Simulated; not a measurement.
# C4H6F2O: one molecule under many settings, part 2 of 2

Gaussian basis; the settings change from run to run. The steps go on from the part before.

## (7) r2SCAN50/6-31G

in.yaml

```yaml
crystal:
  periodic: [false, false, false]
  atoms:
    - {symbol: F, position_ang: [0.447917, -1.698783, 1.010070]}
    - {symbol: C, position_ang: [0.314873, -0.322250, 0.971256]}
    - {symbol: C, position_ang: [-1.008570, 0.061193, 0.347257]}
    - {symbol: C, position_ang: [-0.712748, -0.029638, -1.147765]}
    - {symbol: O, position_ang: [0.714270, 0.042025, -1.276500]}
    - {symbol: C, position_ang: [1.295296, 0.222140, -0.053807]}
    - {symbol: F, position_ang: [1.463446, 1.575008, 0.214404]}
    - {symbol: H, position_ang: [0.484684, 0.068249, 1.975000]}
    - {symbol: H, position_ang: [-1.256553, 1.082725, 0.640047]}
    - {symbol: H, position_ang: [-1.809975, -0.601574, 0.672025]}
    - {symbol: H, position_ang: [-1.162315, 0.786034, -1.716727]}
    - {symbol: H, position_ang: [-1.033623, -0.980256, -1.578559]}
    - {symbol: H, position_ang: [2.283800, -0.239571, -0.041799]}
basis:
  gaussian: {orbitals: 6-31G}
hamiltonian: {xc: {name: r2SCAN50}}
output: {forces: true}
```

On the command line:

```console
$ dft run in.yaml --threads 4 --pin off --events-out ev --progress --plain --max-ram 11315MiB
```

Log:

```text
Functional definition: r2SCAN50
  name "r2SCAN50"
  cite "Bursch, Neugebauer, Ehlert & Grimme, J. Chem. Phys. 156, 134105 (2022) doi:10.1063/5.0086040"
  cite "Furness, Kaplan, Ning, Perdew & Sun, J. Phys. Chem. Lett. 11, 8208 (2020) doi:10.1021/acs.jpclett.0c02405"
  cite "Furness, Kaplan, Ning, Perdew & Sun, J. Phys. Chem. Lett. 11, 9248 (2020) doi:10.1021/acs.jpclett.0c03077"
  parent r2scan
  parameter a = 0.5
  parameter k0 = 0.174
  parameter k1 = 0.065
  parameter a1 = 4.9479
  exchange = (1 - a)*r2scan_x(k0 = k0, k1 = k1, a1 = a1) + a*exact_x
  correlation = r2scan_c
925 factors; integrals over basis functions are off by at most 1.6e-4 eV
mean field evaluation 1: about -11711.1897 eV, gradient 3.7e1 eV
mean field evaluation 2: about -11711.8995 eV, gradient 3.3e1 eV
mean field evaluation 4: about -11713.7255 eV, gradient 1.5e0 eV
mean field evaluation 8: about -11714.4030 eV, gradient 4.0e-1 eV
mean field evaluation 16: about -11714.4034 eV, gradient 3.9e-5 eV
mean field -11714.40336561 eV, -430.4963833784 hartree, gradient 4.1e-5 eV, S^2 0.000000; 0 other end points of the search recorded, 0 dependent functions left out
the calculation of the forces begins
reference -11714.40336901 eV, -430.4963835032 hartree; 28, 28 occupied and 47, 47 virtual orbitals, 925 factors
Total energy: -11714.40336901 eV, -430.4963835032 hartree
Atom 0 at     0.447917    -1.698783     1.010070 Å, force     0.084776    -1.057548    -0.097755 eV/Å
Atom 1 at     0.314873    -0.322250     0.971256 Å, force     0.000215     1.483781     0.217282 eV/Å
Atom 2 at    -1.008570     0.061193     0.347257 Å, force    -0.116385     0.024246     0.201872 eV/Å
Atom 3 at    -0.712748    -0.029638    -1.147765 Å, force    -1.192849    -0.112277    -0.539235 eV/Å
Atom 4 at     0.714270     0.042025    -1.276500 Å, force     0.088628    -0.083331    -0.411969 eV/Å
Atom 5 at     1.295296     0.222140    -0.053807 Å, force     1.101280    -1.142824     0.607072 eV/Å
Atom 6 at     1.463446     1.575008     0.214404 Å, force    -0.052588     0.873935     0.255358 eV/Å
Atom 7 at     0.484684     0.068249     1.975000 Å, force    -0.050921    -0.103326    -0.362720 eV/Å
Atom 8 at    -1.256553     1.082725     0.640047 Å, force     0.071846    -0.230008    -0.085373 eV/Å
Atom 9 at    -1.809975    -0.601574     0.672025 Å, force     0.199628     0.151092    -0.103873 eV/Å
Atom 10 at    -1.162315     0.786034    -1.716727 Å, force     0.166611    -0.251463     0.174801 eV/Å
Atom 11 at    -1.033623    -0.980256    -1.578559 Å, force     0.130381     0.288853     0.144979 eV/Å
Atom 12 at     2.283800    -0.239571    -0.041799 Å, force    -0.430622     0.158871    -0.000440 eV/Å
Dipole moment:    -0.469782     0.012872     0.220800 e Å
```

It took 0.95 s on 4 threads of AMD EPYC 9R45, shared host.

Largest force 1.699 eV/Å, dipole 2.49 D.

## (8) BHLYP/cc-pVTZ

Set apart from the defaults: charge +1, multiplicity 2, atoms shaken by 0.08 Å, relativity set to none, high accuracy.

in.yaml

```yaml
crystal:
  periodic: [false, false, false]
  atoms:
    - {symbol: F, position_ang: [0.447451, -1.615479, 1.113938]}
    - {symbol: C, position_ang: [0.293781, -0.434712, 0.916493]}
    - {symbol: C, position_ang: [-0.912766, 0.100812, 0.255042]}
    - {symbol: C, position_ang: [-0.729961, -0.035499, -0.981715]}
    - {symbol: O, position_ang: [0.717338, -0.053361, -1.358609]}
    - {symbol: C, position_ang: [1.409819, 0.268850, -0.045378]}
    - {symbol: F, position_ang: [1.472285, 1.574271, 0.205567]}
    - {symbol: H, position_ang: [0.409210, 0.010046, 1.941545]}
    - {symbol: H, position_ang: [-1.254712, 1.061405, 0.510885]}
    - {symbol: H, position_ang: [-1.813850, -0.501697, 0.598205]}
    - {symbol: H, position_ang: [-1.093107, 0.914277, -1.703101]}
    - {symbol: H, position_ang: [-0.959697, -1.107714, -1.587836]}
    - {symbol: H, position_ang: [2.163758, -0.278741, -0.186044]}
basis:
  gaussian: {orbitals: cc-pVTZ}
total_charge: 1
magnetization: {spin_polarized: true, initial_magnetization: 1}
hamiltonian: {xc: {name: BHLYP}, pseudopotentials: {relativity: none}}
accuracy: high
```

The command is unchanged.

Log:

```text
Functional definition: BHLYP
  name "BHLYP"
  cite "Becke, J. Chem. Phys. 98, 1372 (1993) doi:10.1063/1.464304"
  cite "Becke, Phys. Rev. A 38, 3098 (1988) doi:10.1103/PhysRevA.38.3098"
  cite "Lee, Yang & Parr, Phys. Rev. B 37, 785 (1988) doi:10.1103/PhysRevB.37.785"
  parameter a = 0.5
  exchange = (1 - a)*b88_x + a*exact_x
  correlation = lyp_c
5378 factors; integrals over basis functions are off by at most 3.7e-9 eV
mean field evaluation 1: about -11701.5517 eV, gradient 4.8e1 eV
mean field evaluation 2: about -11703.0001 eV, gradient 4.6e1 eV
mean field evaluation 4: about -11710.2616 eV, gradient 5.8e0 eV
mean field evaluation 8: about -11710.4825 eV, gradient 8.9e-1 eV
mean field evaluation 16: about -11710.6942 eV, gradient 2.1e-2 eV
mean field evaluation 32: about -11710.6942 eV, gradient 3.6e-5 eV
mean field -11710.69420943 eV, -430.3600744028 hartree, gradient 7.3e-8 eV, S^2 0.760706; 0 other end points of the search recorded, 0 dependent functions left out
reference -11710.69423722 eV, -430.3600754241 hartree; 28, 27 occupied and 266, 267 virtual orbitals, 5378 factors
Total energy: -11710.69423722 eV, -430.3600754241 hartree
```

Wall time 16 s (4 threads of AMD EPYC 9R45, shared host); peak memory 3.3 GiB.

⟨S²⟩ 0.761.

## (9) PBEsol/aug-cc-pVTZ

Set apart from the defaults: atoms shaken by 0.08 Å, a point charge of 1.00 e beside it.

in.yaml

```yaml
crystal:
  periodic: [false, false, false]
  atoms:
    - {symbol: F, position_ang: [0.511885, -1.639244, 0.904760]}
    - {symbol: C, position_ang: [0.318829, -0.430698, 0.966809]}
    - {symbol: C, position_ang: [-1.056595, -0.062106, 0.309600]}
    - {symbol: C, position_ang: [-0.690974, -0.201239, -1.093391]}
    - {symbol: O, position_ang: [0.630817, 0.041132, -1.327417]}
    - {symbol: C, position_ang: [1.319943, 0.225655, -0.087061]}
    - {symbol: F, position_ang: [1.444940, 1.578793, 0.161386]}
    - {symbol: H, position_ang: [0.435520, -0.025849, 1.943736]}
    - {symbol: H, position_ang: [-1.253565, 1.099716, 0.662863]}
    - {symbol: H, position_ang: [-1.712817, -0.682970, 0.691861]}
    - {symbol: H, position_ang: [-1.174164, 0.766892, -1.775129]}
    - {symbol: H, position_ang: [-0.986828, -0.949540, -1.644570]}
    - {symbol: H, position_ang: [2.279157, -0.086534, 0.012080]}
basis:
  gaussian: {orbitals: aug-cc-pVTZ, point_charges: [{charge: 1.00, position_ang: [6.777, -0.058, -0.371]}]}
hamiltonian: {xc: {name: PBEsol}}
output: {forces: true}
```

Same command.

Log, cut to the lines that bear on the results:

```text
Functional definition: PBEsol
  name "PBEsol"
  cite "Perdew et al., Phys. Rev. Lett. 100, 136406 (2008) doi:10.1103/PhysRevLett.100.136406"
  cite "Perdew, Burke & Ernzerhof, Phys. Rev. Lett. 77, 3865 (1996) doi:10.1103/PhysRevLett.77.3865"
  parent pbesol
[...]
1803 factors; their error is unknown
[...]
mean field -11675.04460779 eV, -429.0499757068 hartree, gradient 2.9e-5 eV, S^2 0.000000; 0 other end points of the search recorded, 0 dependent functions left out
[...]
reference -11675.04467422 eV, -429.0499781480 hartree; 28, 28 occupied and 432, 432 virtual orbitals, 1803 factors
Total energy: -11675.04467422 eV, -429.0499781480 hartree
Atom 0 at     0.511885    -1.639244     0.904760 Å, force     1.273871    -8.722960     0.086802 eV/Å
Atom 1 at     0.318829    -0.430698     0.966809 Å, force    -0.946586     7.883870    -2.184811 eV/Å
[...]
Atom 3 at    -0.690974    -0.201239    -1.093391 Å, force    -2.004766     7.673984    -1.415807 eV/Å
Atom 4 at     0.630817     0.041132    -1.327417 Å, force     4.427104    -0.222124     1.560788 eV/Å
Atom 5 at     1.319943     0.225655    -0.087061 Å, force    -5.341503     1.188808    -0.034560 eV/Å
Atom 6 at     1.444940     1.578793     0.161386 Å, force    -0.093305     0.862045     0.103414 eV/Å
Atom 7 at     0.435520    -0.025849     1.943736 Å, force     0.208004     0.615497     1.402151 eV/Å
Atom 8 at    -1.253565     1.099716     0.662863 Å, force     0.170476    -2.700017    -0.947487 eV/Å
Atom 9 at    -1.712817    -0.682970     0.691861 Å, force    -3.917259    -3.114023     1.804443 eV/Å
Atom 10 at    -1.174164     0.766892    -1.775129 Å, force     0.344835    -2.233797     1.682366 eV/Å
Atom 11 at    -0.986828    -0.949540    -1.644570 Å, force    -1.756048    -4.918009    -2.533385 eV/Å
Atom 12 at     2.279157    -0.086534     0.012080 Å, force     3.275233    -1.902761    -0.458895 eV/Å
Dipole moment:    -0.430117    -0.196506     0.258419 e Å
```

Wall time 3.2 s (4 threads of AMD EPYC 9R45, shared host); peak memory 1 GiB.

Largest force 8.816 eV/Å, dipole 2.59 D.

## (10) All runs side by side

```
             level  charge  multiplicity              geometry  functions  energy (eV)    time
      revPBE/6-31G       0             1               relaxed         75   -11720.306   0.5 s
  SVWN5/def2-TZVPD       0             1               relaxed        322   -11643.750   1.3 s
    B97M-V/pcseg-2       1             2               relaxed        294   -11717.715    45 s
    r2SCANh/STO-3G       0             1               relaxed         41   -11563.305   0.6 s
 wB97X-V/def2-TZVP       0             1               relaxed        253   -11727.818     4 s
    r2SCAN50/6-31G       0             1               relaxed         75   -11714.403  0.95 s
     BHLYP/cc-pVTZ       1             2                shaken        294   -11710.694    16 s
PBEsol/aug-cc-pVTZ       0             1  shaken, point charge        460   -11675.045   3.2 s
```

## (11) What came out

This closing draws on all 2 parts.

| quantity | value |
| --- | --- |
| runs | 8 |
| quickest | revPBE/6-31G, 0.5 s |
| slowest | B97M-V/pcseg-2, 45 s |
| spread of total energies, same state and geometry | 164.5 eV |
| dipole, same state and geometry | 1.47 to 2.49 D |

**Reading.** B97M-V/pcseg-2 took 90 times as long as revPBE/6-31G. The jobs differ in tasks and options as well as level. The totals spread over 165 eV; they can't be compared across methods or bases. At the PBE0-D4/def2-TZVP geometry and in the same state, the sound runs without point charges leave forces up to 4.36 eV/Å (r2SCANh/STO-3G). At that geometry and state the dipole changes by 70 % between the lowest and highest value.
